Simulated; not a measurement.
## Molecular dynamics of Ga8As9

Input:

```yaml
crystal:
  lattice:
    - [5.6537, 0.0, 0.0]
    - [0.0, 5.6537, 0.0]
    - [0.0, 0.0, 20.893975]
  atoms:
    - { symbol: Ga, position: [0.0, 0.0, 0.0478607] }
    - { symbol: As, position: [0.24949393, 0.25305705, 0.25613043] }
    - { symbol: Ga, position: [-0.00215002, 0.50154525, 0.18698756] }
    - { symbol: As, position: [0.25, 0.75, 0.1155082] }
    - { symbol: Ga, position: [0.49847346, 0.00210458, 0.18699308] }
    - { symbol: As, position: [0.75, 0.25, 0.1155082] }
    - { symbol: Ga, position: [0.5, 0.5, 0.0478607] }
    - { symbol: As, position: [0.74707567, 0.75060811, 0.25615534] }
    - { symbol: Ga, position: [0.00274769, -0.00258475, 0.32553316] }
    - { symbol: As, position: [0.23497529, 0.23727673, 0.53912614] }
    - { symbol: Ga, position: [-0.01142613, 0.50216624, 0.4669191] }
    - { symbol: As, position: [0.24636237, 0.75380836, 0.39683295] }
    - { symbol: Ga, position: [0.49808145, 0.01167584, 0.46684897] }
    - { symbol: As, position: [0.75285955, 0.24749876, 0.39425876] }
    - { symbol: Ga, position: [0.49667953, 0.50337773, 0.32765408] }
    - { symbol: As, position: [0.76275489, 0.76554667, 0.53910454] }
    - { symbol: As, position: [0.38554077, 0.61463166, 0.56947948] }
basis:
  ecutwfc: 420.0
kpoints:
  mp_grid: { grid: [3, 3, 1] }
hamiltonian:
  xc: pbe
  pseudopotentials: { kind: paw, paw: { folder: soft_1 } }
scf:
  occupations: { method: fermi_dirac, width: 0.15 }
  lower_state_search: "off"
md:
  timestep: 3
  n_steps: 210
  ensemble: nve
  temperature: 1400.0
  initial_velocities: maxwell_boltzmann
  seed: 934706
  constraints: [{ sites: [0, 3, 5, 6] }]
```

Launched with:

```bash
$ dft run input.yaml --threads 4 --pin off --max-ram 10240MiB --backend cpu --events-out ev --progress --plain --runs-dir out
```

It starts from a relaxed structure.

Output, in part (step lines):

```
md step     0: t =     0.00 fs  T =  1400.0 K  F+E_penalty+E_count = -73970.14394179 eV  E_kin = 2.352532 eV  conserved = -73967.79140981 eV  (13 SCF iters)
md step     1: t =     3.00 fs  T =  1383.3 K  F+E_penalty+E_count = -73970.11574758 eV  E_kin = 2.324452 eV  conserved = -73967.79129522 eV  (9 SCF iters)
md step     2: t =     6.00 fs  T =  1334.1 K  F+E_penalty+E_count = -73970.03281815 eV  E_kin = 2.241843 eV  conserved = -73967.79097466 eV  (9 SCF iters)
md step     3: t =     9.00 fs  T =  1255.7 K  F+E_penalty+E_count = -73969.90043841 eV  E_kin = 2.109991 eV  conserved = -73967.79044740 eV  (8 SCF iters)
md step     4: t =    12.00 fs  T =  1153.1 K  F+E_penalty+E_count = -73969.72728198 eV  E_kin = 1.937564 eV  conserved = -73967.78971835 eV  (8 SCF iters)
md step     5: t =    15.00 fs  T =  1033.4 K  F+E_penalty+E_count = -73969.52525565 eV  E_kin = 1.736444 eV  conserved = -73967.78881189 eV  (5 SCF iters)
md step     6: t =    18.00 fs  T =   905.3 K  F+E_penalty+E_count = -73969.30903493 eV  E_kin = 1.521249 eV  conserved = -73967.78778546 eV  (5 SCF iters)
md step     7: t =    21.00 fs  T =   778.6 K  F+E_penalty+E_count = -73969.09508015 eV  E_kin = 1.308342 eV  conserved = -73967.78673855 eV  (4 SCF iters)
[... lines left out ...]
md step   209: t =   627.00 fs  T =   539.9 K  F+E_penalty+E_count = -73968.69471863 eV  E_kin = 0.907209 eV  conserved = -73967.78750943 eV  (3 SCF iters)
md step   210: t =   630.00 fs  T =   569.1 K  F+E_penalty+E_count = -73968.74405190 eV  E_kin = 0.956317 eV  conserved = -73967.78773484 eV  (8 SCF iters)
```

The steps, from the saved trajectory:

```
time (fs)  T (K)  potential energy less start (eV)  conserved less start (meV/atom)
        0   1400                             0.000                             0.00
       21    779                             1.049                             0.27
       42    487                             1.538                             0.28
       63    750                             1.095                             0.16
       84    675                             1.223                             0.22
      105    594                             1.358                             0.24
      126    658                             1.250                             0.21
      147    626                             1.304                             0.21
      168    555                             1.425                             0.27
      189    751                             1.094                             0.18
      210    699                             1.181                             0.19
      231    456                             1.591                             0.28
      252    562                             1.412                             0.23
      273    684                             1.207                             0.20
      294    611                             1.330                             0.24
      315    640                             1.282                             0.26
      336    880                             0.878                             0.18
      357    817                             0.983                             0.18
      378    598                             1.352                             0.27
      399    722                             1.142                             0.17
      420    674                             1.224                             0.23
      441    687                             1.201                             0.19
      462    700                             1.179                             0.21
      483    644                             1.275                             0.23
      504    642                             1.277                             0.21
      525    626                             1.305                             0.23
      546    683                             1.208                             0.22
      567    760                             1.079                             0.19
      588    638                             1.284                             0.21
      609    462                             1.580                             0.27
      630    569                             1.400                             0.22
```

All steps were run. The conserved energy stayed within 0.39 meV per atom of its start (net change 0.22 meV per atom), so the integration is sound. Over the second half the temperature averaged 0.48 of the 1400 K drawn at the start: a run that starts near a minimum puts about half its kinetic energy into the potential. A run of 0.63 ps of so small a system gives no equilibrium averages. Limits of this set-up: coarse k mesh, slab without dipole correction, odd electron count without spin, a typed lattice constant that wasn't relaxed here.

Mean squared displacements from the first frame to the last: Ga 0.11 Å², As 0.15 Å².

Last frame:

```xyz
17
Lattice="5.6537 0.0000 0.0000 0.0000 5.6537 0.0000 0.0000 0.0000 20.8940" Properties=species:S:1:pos:R:3
Ga 0.000 0.000 1.000
As 1.313 1.629 5.253
Ga -0.121 2.891 3.800
As 1.413 4.240 2.413
Ga 2.732 -0.008 3.763
As 4.240 1.413 2.413
Ga 2.827 2.827 1.000
As 4.372 4.356 5.366
Ga 0.290 -0.073 6.923
As 1.558 0.893 11.469
Ga 0.155 2.905 9.583
As 1.665 4.231 8.331
Ga 3.233 -0.457 10.117
As 4.356 1.205 8.216
Ga 3.031 2.788 6.740
As 4.502 3.697 11.480
As 2.402 2.952 12.149
```

Run time: 19 min on 4 threads of Intel(R) Xeon(R) Platinum 8488C (Sapphire Rapids) (shared host), peak memory 2.5 GiB.
